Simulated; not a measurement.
# HfHg4: from a guess to a relaxed structure, part 3 of 3

The task: take a trial cell of HfHg4 to zero force and stress.

DFT PBE, scalar-relativistic, plane waves, PAW. The steps go on from the part before.

### 4 Final relaxation

The end of the coarse run is made exact in the group found at a tolerance of 0.06 Å and reduced to its primitive cell.

File input.yaml:

```yaml
crystal:
  lattice:
    - [-3.3658861305, 3.3658861305, 3.3658861305]
    - [3.3658861305, -3.3658861305, 3.3658861305]
    - [3.3658861305, 3.3658861305, -3.3658861305]
  atoms:
    - { symbol: Hf, position: [0.0, 0.0, 0.0] }
    - { symbol: Hg, position: [0.0, 0.0, 0.5] }
    - { symbol: Hg, position: [0.0, 0.5, 0.0] }
    - { symbol: Hg, position: [0.5, 0.0, 0.0] }
    - { symbol: Hg, position: [0.5, 0.5, 0.5] }
basis:
  ecutwfc: 420
kpoints:
  mp_grid: { grid: [8, 8, 8] }
hamiltonian:
  xc: pbe
scf:
  occupations: { method: gaussian, width: 0.1 }
output:
  forces: true
  stress: true
  eigenvalues: true
relax:
  adjacent_minimum: "off"
  f_tol: 0.01
  max_steps: 80
  cell: { stress_tol: 0.05 }
```

The run is started by

```sh
dft run input.yaml --threads 1 --pin off --max-ram 2048MiB --backend cpu --events-out ev --progress --plain --runs-dir out
```

Log, cut to the lines that bear on the results:

```text
Warning: RAYON_NUM_THREADS=1 ignored (pool sized by the plan → 1); use --threads N
[...]
Pseudopotentials: kind: paw
Pseudopotential: Hf, paw, valence charge 26, recommended cutoff 420 eV (normal), Hf.paw
Pseudopotential: Hg, paw, valence charge 20, recommended cutoff 420 eV (normal), Hg.paw
Functional definition: PBE
[...]
Crystal: 5 atoms, lattice volume = 152.531 Å³
[...]
  cell:  # Å, volume = 152.1360 Å³
    - [-3.3629781305814865, 3.3629781305814865, 3.3629781305814865]
    - [3.3629781305814865, -3.3629781305814865, 3.3629781305814865]
    - [3.3629781305814865, 3.3629781305814865, -3.3629781305814865]
  atoms:
    - { symbol: Hf, position: [3.464438043370432e-37, 3.3899339994269813e-37, 7.599412482231914e-37] }
    - { symbol: Hg, position: [0.0, 0.0, 0.5] }
    - { symbol: Hg, position: [0.0, 0.5, 0.0] }
    - { symbol: Hg, position: [0.5, 0.0, 0.0] }
    - { symbol: Hg, position: [0.5, 0.5, 0.5] }
```

It took 52 s on 1 thread of Arm Neoverse V1, shared host; peak memory 0.53 GiB.

Step by step:

| step | E - E(step 1) (eV/cell) | largest force component (eV/Å) | pressure (GPa) | volume (Å³) |
| --- | --- | --- | --- | --- |
| 1 | 0.0000 | 0.0000 | -0.09 | 152.53 |
| 2 | -0.0002 | 0.0000 | 0.01 | 152.14 |
| 3 | -0.0001 | 0.0000 | 0.01 | 152.14 |

Step 1 is the start. Step 3 repeats the geometry before it on a plane-wave basis chosen anew for that cell, so its energy need not be comparable with the rows above.

Lengths and angles in the start's conventional setting:

|  | before | after | change |
| --- | --- | --- | --- |
| a (Å) | 6.732 | 6.726 | -0.1 % |
| b (Å) | 6.732 | 6.726 | -0.1 % |
| c (Å) | 6.732 | 6.726 | -0.1 % |
| volume (Å³/atom) | 30.51 | 30.43 | -0.3 % |
| shortest distance (Å) | 2.915 | 2.912 | -0.1 % |
| space group (0.01 Å) | Im-3m | Im-3m | same |

Forces and stress were held to the start's 48 operations: a distortion of lower symmetry was not tested.

### 5 A run with other settings

Changes to input.yaml since step 4:

```diff
@@ -17,8 +17,10 @@
   xc: pbe
+  hubbard: { sites: [{ species: Hf, l: d, u_eff: -5.0 }] }
 scf:
   occupations: { method: gaussian, width: 0.1 }
+  max_iter: 50
 output:
   forces: true
+  eigenvalues: true
   stress: true
-  eigenvalues: true
 relax:
```

The run is started by

```sh
dft run input.yaml --threads 1 --pin off --max-ram 2048MiB --backend cpu --events-out ev --progress --plain --runs-dir out
```

Log, cut to the lines that bear on the results:

```text
Warning: RAYON_NUM_THREADS=1 ignored (pool sized by the plan → 1); use --threads N
[...]
Hf: projections on atomic orbitals take those of the free atom [Kr 4d10] 4f14 5s2 5p6 5d2 6s2, of charge +0.00 (hamiltonian.pseudopotentials.projection_atoms); the dataset's partial waves leave at most 4.9e-5 of an orbital's norm unspanned inside its sphere
[...]
    - [-3.332592617739618, 3.332592617739618, 3.332592617739618]
    - [3.332592617739618, -3.332592617739618, 3.332592617739618]
    - [3.332592617739618, 3.332592617739618, -3.332592617739618]
  atoms:
    - { symbol: Hf, position: [2.8013520587128657e-36, 2.682145612494615e-36, 5.960323558662664e-36] }
    - { symbol: Hg, position: [0.0, 0.0, 0.49999999999999994] }
    - { symbol: Hg, position: [0.0, 0.49999999999999994, 0.0] }
    - { symbol: Hg, position: [0.49999999999999994, 0.0, 0.0] }
    - { symbol: Hg, position: [0.49999999999999994, 0.49999999999999994, 0.49999999999999994] }
```

Wall time 93 s (1 thread of Arm Neoverse V1, shared host); peak memory 0.66 GiB.

### 6 Checking the result

The run converged and reported no error. Convergence says nothing about whether the input makes sense.

Look at the input: hamiltonian.hubbard.sites is [{species: Hf, l: d, u_eff: -5.0}]. A U of this value distorts the shell's occupations and the levels near the Fermi energy.

To undo it: delete hamiltonian.hubbard.sites.

```
    run     ending                                        energy change  pressure (GPa)  gap (eV)  force (eV/Å)  cycles  time
 step 4  converged                                                    0             0.0      0.00          0.00       -  52 s
altered  converged  -1.15 eV/atom (U changed: no physical gain or loss)             0.0      0.00          0.00       -  93 s
```

Changing the Hubbard U moves the energy by -1.15 eV/atom, and the final volume goes from 152.14 to 148.05 Å³. The U term adds an energy of its own, so the shift says nothing about which run is better. Cost: 93 s against 52 s.

### 7 Summary of results

What follows sums up all 3 parts. Changes of volume or cell count from the first structure of part 1.

| quantity | value |
| --- | --- |
| symmetry at the end (tolerance 0.05 Å) | space group Im-3m (No. 229) |
| conventional cell | a = 6.726 Å, b = 6.726 Å, c = 6.726 Å, α = 90.00°, β = 90.00°, γ = 90.00° |
| volume | 30.43 Å³/atom |
| energy over the elements | +0.24 eV/atom |
| gap on the mesh | none (metal) |

What this shows: The space group Im-3m (No. 229) is kept, and the volume per atom grows by 21.8 % from the first guess. The formation energy is positive, so the separate elements lie lower. No finished test with a distortion of lower symmetry is shown, so the end may be a saddle point. The runs treat Hf, Hg without spin-orbit coupling.
